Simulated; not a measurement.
# Si4PI: what a guessed cell relaxes into

Where does this trial cell of Si4PI go when cell and atoms are let free?

Computed with an electronic-structure code (DFT PBE, scalar-relativistic, plane waves, PAW, unless a step's input says otherwise).

## Step 1: The structure to begin with

It takes space group F-43m (No. 216, cubic). The conventional cell has a = 8.135 Å, b = 8.135 Å, c = 8.135 Å, α = 90.00°, β = 90.00°, γ = 90.00°. Si (site symmetry 3m) is surrounded by 6 Si at 2.87 to 2.88 Å. P (site symmetry -43m) is surrounded by 12 Si at 3.37 Å and 4 I at 3.52 Å. Around I (site symmetry -43m) lie 12 Si at 3.37 Å and 4 P at 3.52 Å.

Structure file:

```cif
data_structure
_symmetry_space_group_name_H-M 'P 1'
_symmetry_Int_Tables_number 1
_cell_length_a 5.7524
_cell_length_b 5.7524
_cell_length_c 5.7524
_cell_angle_alpha 60.000
_cell_angle_beta 60.000
_cell_angle_gamma 60.000
_cell_volume 134.60
loop_
_atom_site_label
_atom_site_type_symbol
_atom_site_fract_x
_atom_site_fract_y
_atom_site_fract_z
_atom_site_occupancy
Si1 Si 0.87470 0.37510 0.37510 1
Si2 Si 0.37510 0.37510 0.37510 1
Si3 Si 0.37510 0.87470 0.37510 1
Si4 Si 0.37510 0.37510 0.87470 1
P1 P 0.00000 0.00000 0.00000 1
I1 I 0.75000 0.75000 0.75000 1
```

A structure generator made this guess: species swapped into a database cell of LaGdAl4 (F-43m, No. 216), with P on the La sites, I on the Gd sites and Si on the Al sites. Its size is a rough estimate.

## Step 2: Probe: one point on a coarse mesh

input.yaml

```yaml
crystal:
  lattice:
    - [0.0, 4.0675663, 4.0675663]
    - [4.0675663, 0.0, 4.0675663]
    - [4.0675663, 4.0675663, 0.0]
  atoms:
    - { symbol: Si, position: [0.87469798, 0.37510067, 0.37510067] }
    - { symbol: Si, position: [0.37510067, 0.37510067, 0.37510067] }
    - { symbol: Si, position: [0.37510067, 0.87469798, 0.37510067] }
    - { symbol: Si, position: [0.37510067, 0.37510067, 0.87469798] }
    - { symbol: P, position: [0.0, 0.0, 0.0] }
    - { symbol: I, position: [0.75, 0.75, 0.75] }
basis:
  ecutwfc: 420
kpoints:
  mp_grid: { grid: [4, 4, 4] }
hamiltonian:
  xc: pbe
scf:
  occupations: { method: gaussian, width: 0.1 }
  lower_state_search: "off"
output:
  forces: true
  stress: true
  eigenvalues: true
```

Command:

```bash
$ dft run input.yaml --threads 1 --pin off --max-ram 2560MiB --backend cpu --events-out ev --progress --plain --runs-dir out
```

The program printed, cut to the lines that bear on the results:

```text
Warning: RAYON_NUM_THREADS=1 ignored (pool sized by the plan → 1); use --threads N
[...]
Pseudopotentials: kind: paw
Pseudopotential: Si, paw, valence charge 4, recommended cutoff 420 eV (normal), Si.paw
Pseudopotential: P, paw, valence charge 5, recommended cutoff 420 eV (normal), P.paw
Pseudopotential: I, paw, valence charge 17, recommended cutoff 420 eV (normal), I.paw
Functional definition: PBE
[...]
Crystal: 6 atoms, lattice volume = 134.597 Å³
Basis set: ecut = 420 eV, 2685 PW (Γ), exchange–correlation on 80×80×80 points (8 copies of the dense FFT grid, shifted against one another)
Bands: 25, of which v1, the nominal top of the filled ones, is band 19 counted from 1 (18 counted from 0)
Symmetry: 24 space group operations
Space group: F-43m (ITA 216), of the structure as read, at distance tolerance 5.1e-5 Å
k-points: 8 of 64 (time reversal used)
[...]
SCF iter   1: F=—  HF=-10805.756179 eV  |F-HF|=—  |Δ(HF+E_count)|=         —  Δρ=1.67e-3  dr2=6.65e-3  ethr=1.77e-3  ⟨swp⟩=7.6  Hψ=1092  notcnv=0
[...]
SCF iter   6: F=-10805.754865 eV  HF=-10805.754865 eV  |F-HF|=2.20e-9  |Δ(HF+E_count)|=   6.20e-8  Δρ=2.43e-6  dr2=1.23e-8  ethr=2.63e-10  ⟨swp⟩=10.1  Hψ=1080  notcnv=0
[...]
SCF converged after 6 iterations
Free energy (F): -10805.754865 eV
[...]
E sigma→0 (E₀):  -10805.733495 eV
Entropy (-TS):   -0.042740 eV (-7.123 meV/atom)
Fermi energy:    7.157272 eV
[...]
--- Forces (eV/Å), atoms counted from 1 ---
  atom   1  Si    -0.04029329     0.04029329     0.04029329
  atom   2  Si    -0.04029329    -0.04029329    -0.04029329
  atom   3  Si     0.04029329    -0.04029329     0.04029329
  atom   4  Si     0.04029329     0.04029329    -0.04029329
  atom   5  P     -0.00000000    -0.00000000     0.00000000
  atom   6  I      0.00000000    -0.00000000    -0.00000000
[...]
--- Stress (GPa, compression-positive) ---
       -8.347471       0.000000       0.000000
        0.000000      -8.347471       0.000000
        0.000000      -0.000000      -8.347471
  P = ⅓ Tr σ = -8.3475 GPa (-83.475 kbar)
--- Band table (eV; the first three rows and the last of 8) ---
  k-point 0: bands = ["-38.5641", "-38.5641", "-38.5640", "-38.5640", "-38.5640", "-6.5368", "-3.0785", "-1.1092", "1.7396", "1.7396", "1.7396", "2.1826", "2.7695", "2.7695", "2.7695", "4.3952", "4.3952", "4.3952", "5.7242", "5.7242", "8.8375", "8.8375", "8.8375", "12.4112", "12.4112"]
[...]
```

Wall time 4.8 s (1 thread of Arm Neoverse N1, shared host); peak memory 0.33 GiB.

From the probe: pressure -8.3 GPa, largest force 0.07 eV/Å, gap on this mesh none (metal). A cheap, loose relaxation comes first.

## Step 3: Coarse relaxation

Changes to input.yaml since step 2:

```diff
@@ -25 +25,6 @@
   eigenvalues: true
+relax:
+  adjacent_minimum: "off"
+  f_tol: 0.04
+  max_steps: 70
+  cell: { stress_tol: 0.4 }
```

Command:

```bash
$ dft run input.yaml --threads 1 --pin off --max-ram 2560MiB --backend cpu --events-out ev --progress --plain --runs-dir out
```

The program printed:

```text
Warning: RAYON_NUM_THREADS=1 ignored (pool sized by the plan → 1); use --threads N
Engine: dft, aarch64-unknown-linux-gnu
[... 5 set-up lines as earlier in the session ...]
  parameter kappa = 0.804
  parameter beta = 0.06672455060314922
  exchange = pbe_x(kappa = kappa, mu = beta*pi^2/3)
  correlation = pbe_c(beta = beta)
Crystal: 6 atoms, lattice volume = 134.597 Å³
Basis set: ecut = 420 eV, 2685 PW (Γ), exchange–correlation on 80×80×80 points (8 copies of the dense FFT grid, shifted against one another)
Bands: 25, of which v1, the nominal top of the filled ones, is band 19 counted from 1 (18 counted from 0)
[... 2 set-up lines as earlier in the session ...]
k-points: 8 of 64 (time reversal used)
Non-local potential: Si, projectors of the file, l = 0: 2, l = 1: 2, l = 2: 2
Non-local potential: P, projectors of the file, l = 0: 2, l = 1: 2, l = 2: 2
Non-local potential: I, projectors of the file, l = 0: 2, l = 1: 2, l = 2: 2, l = 3: 2
PAW form: soft (Blöchl's): semilocal exchange-correlation on the pseudo side does not see the compensation charge
PAW one-centre angular grid: Si, 110 points (default); XC on 64 Gauss nodes
PAW one-centre angular grid: P, 110 points (default); XC on 64 Gauss nodes
PAW one-centre angular grid: I, 590 points (default); XC on 64 Gauss nodes
Initial density: superposition of atomic densities (neutral atoms: chi_scale 0, normalization atom), corrected by the library's trained network
Initial wavefunctions: pseudopotential atomic-orbital guess
Functional: x = pbe(κ = 0.804, μ = 0.2195149727645171), c = pbe(β = 0.06672455060314922)
SCF iter   1: F=—  HF=-10805.756180 eV  |F-HF|=—  |Δ(HF+E_count)|=         —  Δρ=1.67e-3  dr2=6.65e-3  ethr=1.77e-3  ⟨swp⟩=7.6  Hψ=1092  notcnv=0
preconditioner: auto → Kerker (q_TF=auto, 2.210 Å⁻¹)  [metal: Δε(μ)=0.060 eV  Ē_g=6.576 eV  σ=0.100 eV  W_gap=0.33  n_scr=26 (ndim 8)  ℏωp=16.9 eV  f_vac=0.000  D(μ)=8.40/eV (n_scr^D=64)]
SCF iter   2: F=—  HF=-10805.755104 eV  |F-HF|=—  |Δ(HF+E_count)|=   1.08e-3  Δρ=1.03e-3  dr2=2.76e-3  ethr=1.75e-5  ⟨swp⟩=2.4  Hψ=377  notcnv=0
SCF iter   3: F=—  HF=-10805.754862 eV  |F-HF|=—  |Δ(HF+E_count)|=   2.42e-4  Δρ=1.25e-4  dr2=1.77e-5  ethr=7.26e-6  ⟨swp⟩=2.2  Hψ=300  notcnv=0
SCF iter   4: F=—  HF=-10805.754864 eV  |F-HF|=—  |Δ(HF+E_count)|=   1.17e-6  Δρ=5.64e-5  dr2=3.87e-6  ethr=4.67e-8  ⟨swp⟩=2.4  Hψ=356  notcnv=0
SCF iter   5: F=—  HF=-10805.754865 eV  |F-HF|=—  |Δ(HF+E_count)|=   1.44e-6  Δρ=1.43e-5  dr2=2.78e-7  ethr=1.02e-8  ⟨swp⟩=2.8  Hψ=305  notcnv=0
SCF iter   6: F=-10805.754865 eV  HF=-10805.754865 eV  |F-HF|=2.11e-9  |Δ(HF+E_count)|=   6.17e-8  Δρ=2.43e-6  dr2=1.22e-8  ethr=2.63e-10  ⟨swp⟩=9.9  Hψ=1029  notcnv=0
SCF 1 converged in 6 iterations: F = -10805.754865 eV  dr2 = 1.22e-8
relax step   1: F+E_penalty+E_count = -10805.75486517 eV  Δ(F+E_penalty+E_count) = +0.000e0 eV  max|allowed force component| = 4.029e-2 eV/Å  Δτ_max = 0.0000 Å  P = -8.347 GPa  Ω = 134.597 Å³  (6 SCF iters, dr2 threshold 1.00e-7 eV, accepted)
Crystal: 6 atoms, lattice volume = 115.856 Å³
Basis set: ecut = 420 eV, 2229 PW (Γ), exchange–correlation on 80×80×80 points (8 copies of the dense FFT grid, shifted against one another)
Initial density: handed on by an earlier stage of this run
Initial wavefunctions: those handed on with the density
iter 1 solved again at ethr=1.51e-3 eV; its pass at ethr=3.10e-3 eV (dr2=5.75e-1 eV) is discarded
SCF iter   1: F=—  HF=-10806.610022 eV  |F-HF|=—  |Δ(HF+E_count)|=         —  Δρ=1.12e-2  dr2=5.83e-1  ethr=1.51e-3  ⟨swp⟩=1.0  Hψ=1242  notcnv=0
preconditioner: auto → none  [insulator: Δε(μ)=0.100 eV  Ē_g=7.140 eV  σ=0.100 eV  W_gap=0.50  n_scr=14 (ndim 8)  ℏωp=18.3 eV  f_vac=0.000  D(μ)=8.42/eV (n_scr^D=88)  ε∞_Penn≈7.5]
SCF iter   2: F=—  HF=-10806.487131 eV  |F-HF|=—  |Δ(HF+E_count)|=   1.23e-1  Δρ=3.83e-3  dr2=5.70e-2  ethr=1.51e-3  ⟨swp⟩=2.0  Hψ=261  notcnv=0
SCF iter   3: F=—  HF=-10806.476229 eV  |F-HF|=—  |Δ(HF+E_count)|=   1.09e-2  Δρ=8.98e-4  dr2=1.90e-3  ethr=1.50e-4  ⟨swp⟩=2.2  Hψ=277  notcnv=0
SCF iter   4: F=—  HF=-10806.476088 eV  |F-HF|=—  |Δ(HF+E_count)|=   1.41e-4  Δρ=4.27e-4  dr2=2.55e-4  ethr=5.00e-6  ⟨swp⟩=2.1  Hψ=310  notcnv=0
SCF iter   5: F=—  HF=-10806.476145 eV  |F-HF|=—  |Δ(HF+E_count)|=   5.73e-5  Δρ=1.18e-4  dr2=1.11e-5  ethr=6.71e-7  ⟨swp⟩=2.4  Hψ=283  notcnv=0
SCF iter   6: F=-10806.476157 eV  HF=-10806.476156 eV  |F-HF|=2.54e-7  |Δ(HF+E_count)|=   1.11e-5  Δρ=2.32e-5  dr2=4.48e-7  ethr=1.58e-9  ⟨swp⟩=7.1  Hψ=1111  notcnv=0
SCF 2 converged in 6 iterations: F = -10806.476157 eV  dr2 = 4.48e-7
relax step   2: F+E_penalty+E_count = -10806.47615655 eV  Δ(F+E_penalty+E_count) = -7.213e-1 eV  max|allowed force component| = 1.461e-2 eV/Å  Δτ_max = 0.0074 Å  P = -3.153 GPa  Ω = 115.856 Å³  energy of the carried Pulay correction = +2.322e-3 eV  (6 SCF iters, dr2 threshold 6.00e-7 eV, accepted)
Crystal: 6 atoms, lattice volume = 106.851 Å³
Basis set: ecut = 420 eV, 2085 PW (Γ), exchange–correlation on 80×80×80 points (8 copies of the dense FFT grid, shifted against one another)
iter 1 solved again at ethr=5.44e-4 eV; its pass at ethr=3.10e-3 eV (dr2=2.07e-1 eV) is discarded
SCF iter   1: F=—  HF=-10806.586692 eV  |F-HF|=—  |Δ(HF+E_count)|=         —  Δρ=7.30e-3  dr2=2.10e-1  ethr=5.44e-4  ⟨swp⟩=1.1  Hψ=1210  notcnv=0
preconditioner: auto → Kerker (q_TF=auto, 2.296 Å⁻¹)  [metal: Δε(μ)=0.068 eV  Ē_g=7.548 eV  σ=0.100 eV  W_gap=0.37  n_scr=14 (ndim 8)  ℏωp=19.0 eV  f_vac=0.000  D(μ)=8.23/eV (n_scr^D=112)]
SCF iter   2: F=—  HF=-10806.556657 eV  |F-HF|=—  |Δ(HF+E_count)|=   3.00e-2  Δρ=4.60e-3  dr2=8.59e-2  ethr=5.44e-4  ⟨swp⟩=1.0  Hψ=200  notcnv=0
SCF iter   3: F=—  HF=-10806.536313 eV  |F-HF|=—  |Δ(HF+E_count)|=   2.03e-2  Δρ=5.48e-4  dr2=4.12e-4  ethr=2.26e-4  ⟨swp⟩=2.1  Hψ=268  notcnv=0
SCF iter   4: F=—  HF=-10806.536493 eV  |F-HF|=—  |Δ(HF+E_count)|=   1.81e-4  Δρ=1.98e-4  dr2=4.11e-5  ethr=1.08e-6  ⟨swp⟩=2.5  Hψ=316  notcnv=0
SCF iter   5: F=—  HF=-10806.536486 eV  |F-HF|=—  |Δ(HF+E_count)|=   7.54e-6  Δρ=2.94e-5  dr2=2.34e-6  ethr=1.08e-7  ⟨swp⟩=2.4  Hψ=349  notcnv=0
SCF iter   6: F=-10806.536485 eV  HF=-10806.536485 eV  |F-HF|=1.63e-9  |Δ(HF+E_count)|=   3.02e-7  Δρ=5.39e-6  dr2=2.90e-8  ethr=1.58e-9  ⟨swp⟩=7.5  Hψ=989  notcnv=0
SCF 3 converged in 6 iterations: F = -10806.536485 eV  dr2 = 2.90e-8
relax step   3: F+E_penalty+E_count = -10806.53648538 eV  Δ(F+E_penalty+E_count) = -6.033e-2 eV  max|allowed force component| = 6.834e-3 eV/Å  Δτ_max = 0.0039 Å  P = +1.313 GPa  Ω = 106.851 Å³  energy of the carried Pulay correction = +3.566e-3 eV  (6 SCF iters, dr2 threshold 6.00e-7 eV, accepted)
Crystal: 6 atoms, lattice volume = 109.349 Å³
Basis set: ecut = 420 eV, 2109 PW (Γ), exchange–correlation on 80×80×80 points (8 copies of the dense FFT grid, shifted against one another)
iter 1 solved again at ethr=5.25e-5 eV; its pass at ethr=3.10e-3 eV (dr2=2.00e-2 eV) is discarded
SCF iter   1: F=—  HF=-10806.550315 eV  |F-HF|=—  |Δ(HF+E_count)|=         —  Δρ=2.24e-3  dr2=2.03e-2  ethr=5.25e-5  ⟨swp⟩=1.0  Hψ=1226  notcnv=0
preconditioner: auto → Kerker (q_TF=auto, 2.288 Å⁻¹)  [metal: Δε(μ)=0.092 eV  Ē_g=7.468 eV  σ=0.100 eV  W_gap=0.47  n_scr=14 (ndim 8)  ℏωp=18.8 eV  f_vac=0.000  D(μ)=8.74/eV (n_scr^D=112)]
SCF iter   2: F=—  HF=-10806.547393 eV  |F-HF|=—  |Δ(HF+E_count)|=   2.92e-3  Δρ=1.40e-3  dr2=8.14e-3  ethr=5.25e-5  ⟨swp⟩=1.0  Hψ=200  notcnv=0
SCF iter   3: F=—  HF=-10806.545491 eV  |F-HF|=—  |Δ(HF+E_count)|=   1.90e-3  Δρ=1.72e-4  dr2=3.93e-5  ethr=2.14e-5  ⟨swp⟩=2.1  Hψ=252  notcnv=0
SCF iter   4: F=—  HF=-10806.545523 eV  |F-HF|=—  |Δ(HF+E_count)|=   3.16e-5  Δρ=6.10e-5  dr2=4.15e-6  ethr=1.03e-7  ⟨swp⟩=2.6  Hψ=316  notcnv=0
iter 5 did not close the SCF: its close was put off for the readings that it lacked (scf_convergence_deferred on its scf_iter line)
SCF iter   5: F=-10806.545522 eV  HF=-10806.545522 eV  |F-HF|=1.55e-7  |Δ(HF+E_count)|=   7.34e-7  Δρ=9.87e-6  dr2=2.55e-7  ethr=1.09e-8  ⟨swp⟩=2.5  Hψ=338  notcnv=0
SCF iter   6: F=-10806.545522 eV  HF=-10806.545522 eV  |F-HF|=7.46e-11  |Δ(HF+E_count)|=   3.01e-8  Δρ=1.82e-6  dr2=3.57e-9  ethr=6.70e-10  ⟨swp⟩=4.0  Hψ=861  notcnv=0
SCF 4 converged in 6 iterations: F = -10806.545522 eV  dr2 = 3.57e-9
relax step   4: F+E_penalty+E_count = -10806.54552176 eV  Δ(F+E_penalty+E_count) = -9.036e-3 eV  max|allowed force component| = 9.591e-4 eV/Å  Δτ_max = 0.0012 Å  P = -0.087 GPa  Ω = 109.349 Å³  energy of the carried Pulay correction = +3.212e-3 eV  (6 SCF iters, dr2 threshold 6.00e-7 eV, accepted)
Basis set: ecut = 420 eV, 2109 PW (Γ), exchange–correlation on 72×72×72 points (8 copies of the dense FFT grid, shifted against one another)
Initial wavefunctions: pseudopotential atomic-orbital guess (no wavefunctions were taken with the density)
iter 1 solved again at ethr=2.29e-7 eV; its pass at ethr=3.10e-3 eV (dr2=8.71e-5 eV) is discarded
SCF iter   1: F=—  HF=-10806.543801 eV  |F-HF|=—  |Δ(HF+E_count)|=         —  Δρ=9.75e-5  dr2=1.27e-6  ethr=2.29e-7  ⟨swp⟩=3.1  Hψ=1723  notcnv=0
preconditioner: auto → Kerker (q_TF=auto, 2.288 Å⁻¹)  [metal: Δε(μ)=0.081 eV  Ē_g=7.459 eV  σ=0.100 eV  W_gap=0.42  n_scr=14 (ndim 8)  ℏωp=18.8 eV  f_vac=0.000  D(μ)=8.76/eV (n_scr^D=112)]
SCF iter   2: F=—  HF=-10806.543841 eV  |F-HF|=—  |Δ(HF+E_count)|=   3.99e-5  Δρ=5.00e-5  dr2=3.28e-7  ethr=3.34e-9  ⟨swp⟩=2.2  Hψ=352  notcnv=0
SCF iter   3: F=—  HF=-10806.543842 eV  |F-HF|=—  |Δ(HF+E_count)|=   1.36e-6  Δρ=7.46e-6  dr2=1.50e-8  ethr=8.64e-10  ⟨swp⟩=2.0  Hψ=346  notcnv=0
iter 4 did not close the SCF: its close was put off for the readings that it lacked (scf_convergence_deferred on its scf_iter line)
SCF iter   4: F=-10806.543842 eV  HF=-10806.543842 eV  |F-HF|=4.97e-10  |Δ(HF+E_count)|=   2.98e-8  Δρ=7.33e-7  dr2=8.27e-10  ethr=3.95e-11  ⟨swp⟩=2.0  Hψ=313  notcnv=0
iter 5 did not close the SCF: its close was put off for the readings that it lacked (scf_convergence_deferred on its scf_iter line)
SCF iter   5: F=-10806.543842 eV  HF=-10806.543842 eV  |F-HF|=4.00e-11  |Δ(HF+E_count)|=  2.91e-11  Δρ=1.46e-7  dr2=5.19e-11  ethr=2.18e-12  ⟨swp⟩=2.4  Hψ=290  notcnv=0
SCF iter   6: F=-10806.543842 eV  HF=-10806.543842 eV  |F-HF|=1.82e-12  |Δ(HF+E_count)|=  9.09e-12  Δρ=1.57e-8  dr2=5.39e-13  ethr=1.00e-12  ⟨swp⟩=3.8  Hψ=660  notcnv=0
SCF 5 converged in 6 iterations: F = -10806.543842 eV  dr2 = 5.39e-13
relax step   5: F+E_penalty+E_count = -10806.54384243 eV  Δ(F+E_penalty+E_count) = +1.679e-3 eV  max|allowed force component| = 9.181e-4 eV/Å  Δτ_max = 0.0000 Å  P = -0.106 GPa  Ω = 109.349 Å³  stress off target by 1.06e-1 GPa  SCF on the basis re-selected at this cell (its energy is not comparable with the rows above)  (6 SCF iters)
basis re-selected at this cell: Δ(F+E_penalty+E_count) = +1.679e-3 eV, ΔP = -0.018 GPa vs the last step (what re-selecting the basis moved, of the pressure what is left beyond the Pulay correction that the steps carried, after the strain that the cell walked since its last selection, with what the two solves' SCF thresholds leave and, on support functions, any second-order correction that the steps lacked; it is no measure of the basis error at this ecutwfc). The dense FFT grid was sized anew with the basis: this SCF ran on 36×36×36 points, the steps before it on 40×40×40, so part of this shift can come from that change (see relax.cell in the input reference). This SCF's stress stands 1.06e-1 GPa from its target on what of the cell is left free (relax.cell.stress_tol is 4.00e-1 GPa) and its largest allowed force component is 9.18e-4 eV/Å (relax.f_tol is 4.00e-2 eV/Å): within both
SCF converged after 6 iterations
Free energy (F): -10806.543842 eV
Harris-Foulkes:  -10806.543842 eV  (|F-HF|=1.82e-12)
Internal energy: -10806.500053 eV  (E = F + TS)
E sigma→0 (E₀):  -10806.521948 eV
Entropy (-TS):   -0.043789 eV (-7.298 meV/atom)
Fermi energy:    9.733678 eV
--- Per-component energies (eV) ---
  E_band       = -245.283720
  E_kinetic    = 413.490127
  E_local      = -2072.801609  (includes V_loc(G=0)·N_el)
  E_nonlocal   = 43.635929
  E_hartree    = 1086.183946
  E_xc         = -410.042190
  E_vxc        = -375.893222  (∫ρ·V_xc dr)
  E_paw        = -7430.495244  (= ΣΔE_a)
  E_vpaw       = -426.082784  (= ΣTr[D̂ρ^β])
  E_aug_tail   = -0.000025  (compensation charges beyond the density's cutoff)
  E_ewald      = -2436.470987
  E_smearing   = -0.043789  (= −TS)
  E_closure    = 0.000000  (closes the sum)
  Σ components = -10806.543842   (vs F -10806.543842, Δ=0.00e0)
--- Forces (eV/Å), atoms counted from 1 ---
  atom   1  Si     0.00091807    -0.00091807    -0.00091807
  atom   2  Si     0.00091807     0.00091807     0.00091807
  atom   3  Si    -0.00091807     0.00091807    -0.00091807
  atom   4  Si    -0.00091807    -0.00091807     0.00091807
  atom   5  P     -0.00000000     0.00000000     0.00000000
  atom   6  I      0.00000000    -0.00000000    -0.00000000
  max |Σ_I F_I| component: 5.05e-17 eV/Å
--- Stress (GPa, compression-positive) ---
       -0.105564       0.000000       0.000000
        0.000000      -0.105564      -0.000000
        0.000000      -0.000000      -0.105564
  P = ⅓ Tr σ = -0.1056 GPa (-1.056 kbar)
--- Band table (eV; the first three rows and the last of 8) ---
  k-point 0: bands = ["-36.4065", "-36.4065", "-36.4062", "-36.4062", "-36.4062", "-5.1376", "-0.9451", "1.4118", "3.9350", "4.0152", "4.0152", "4.0152", "4.6724", "4.6724", "4.6724", "6.3865", "6.3865", "6.3865", "7.8060", "7.8060", "12.2003", "12.2003", "12.2003", "15.5780", "16.2386"]
  k-point 1: bands = ["-36.4065", "-36.4065", "-36.4062", "-36.4062", "-36.4062", "-4.8625", "-1.2926", "0.6933", "2.3764", "3.5551", "3.5551", "4.3906", "4.7936", "4.7936", "6.3174", "6.3174", "7.5428", "8.2434", "9.7953", "9.7953", "9.8632", "11.3278", "11.3278", "14.2509", "14.2509"]
  k-point 2: bands = ["-36.4065", "-36.4065", "-36.4063", "-36.4062", "-36.4062", "-4.4923", "-1.7905", "0.0814", "1.8771", "3.4736", "3.4736", "4.1366", "4.1366", "5.8925", "7.0646", "8.1510", "8.1510", "9.1033", "9.1033", "10.2115", "11.5447", "12.1510", "12.1510", "12.6329", "13.3935"]
  k-point 7: bands = ["-36.4065", "-36.4065", "-36.4062", "-36.4062", "-36.4062", "-4.3003", "-0.7741", "-0.5753", "-0.5376", "3.5092", "3.5349", "4.3719", "5.0150", "7.8408", "8.3951", "8.7678", "9.0219", "9.2037", "9.2093", "9.6418", "9.6672", "11.9275", "12.3997", "12.8506", "12.9102"]
--- Relaxed structure (4 steps of the walk, 4 accepted, 1 SCFs on fresh bases) ---
  F+E_penalty+E_count = -10806.54384243 eV   max|allowed force component| = 9.181e-4 eV/Å   (the final SCF, on the basis selected at the relaxed cell)
  cell:  # Å, volume = 109.3488 Å³
    - [4.139989776727666e-34, 3.7954329512090235, 3.7954329512090235]
    - [3.7954329512090235, -2.3056558448852547e-33, 3.7954329512090235]
    - [3.7954329512090235, 3.7954329512090235, -4.127251346645428e-33]
  atoms:
    - { symbol: Si, position: [0.8768416782018309, 0.37438610726605637, 0.37438610726605637] }
    - { symbol: Si, position: [0.37438610726605637, 0.37438610726605637, 0.37438610726605637] }
    - { symbol: Si, position: [0.37438610726605637, 0.8768416782018309, 0.37438610726605637] }
    - { symbol: Si, position: [0.37438610726605637, 0.37438610726605637, 0.8768416782018309] }
    - { symbol: P, position: [2.312076147777352e-17, 2.3182956040382924e-17, 2.3147416290320398e-17] }
    - { symbol: I, position: [0.75, 0.75, 0.75] }
```

Wall time 27 s (1 thread of Arm Neoverse N1, shared host); peak memory 0.35 GiB.

The steps of the relaxation:

```csv
step,energy from step 1 (eV/cell),largest force component (eV/Å),pressure (GPa),volume (Å³)
1,0.0000,0.0403,-8.35,134.60
2,-0.7213,0.0146,-3.15,115.86
3,-0.7816,0.0068,1.31,106.85
4,-0.7907,0.0010,-0.09,109.35
5,-0.7890,0.0009,-0.11,109.35
```

Step 1 is the start. Step 5 repeats the geometry before it on a plane-wave basis chosen anew for that cell, so its energy need not be comparable with the rows above.

Lengths and angles in the start's conventional setting:

|  | before | after | change |
| --- | --- | --- | --- |
| a (Å) | 8.135 | 7.591 | -6.7 % |
| b (Å) | 8.135 | 7.591 | -6.7 % |
| c (Å) | 8.135 | 7.591 | -6.7 % |
| volume (Å³/atom) | 22.43 | 18.22 | -18.8 % |
| shortest distance (Å) | 2.874 | 2.671 | -7.1 % |
| space group (0.01 Å) | F-43m | F-43m | same |

The run keeps the 24 symmetry operations of the start, so it could not have lowered the symmetry.

(Part 1 of 2 ends here.)
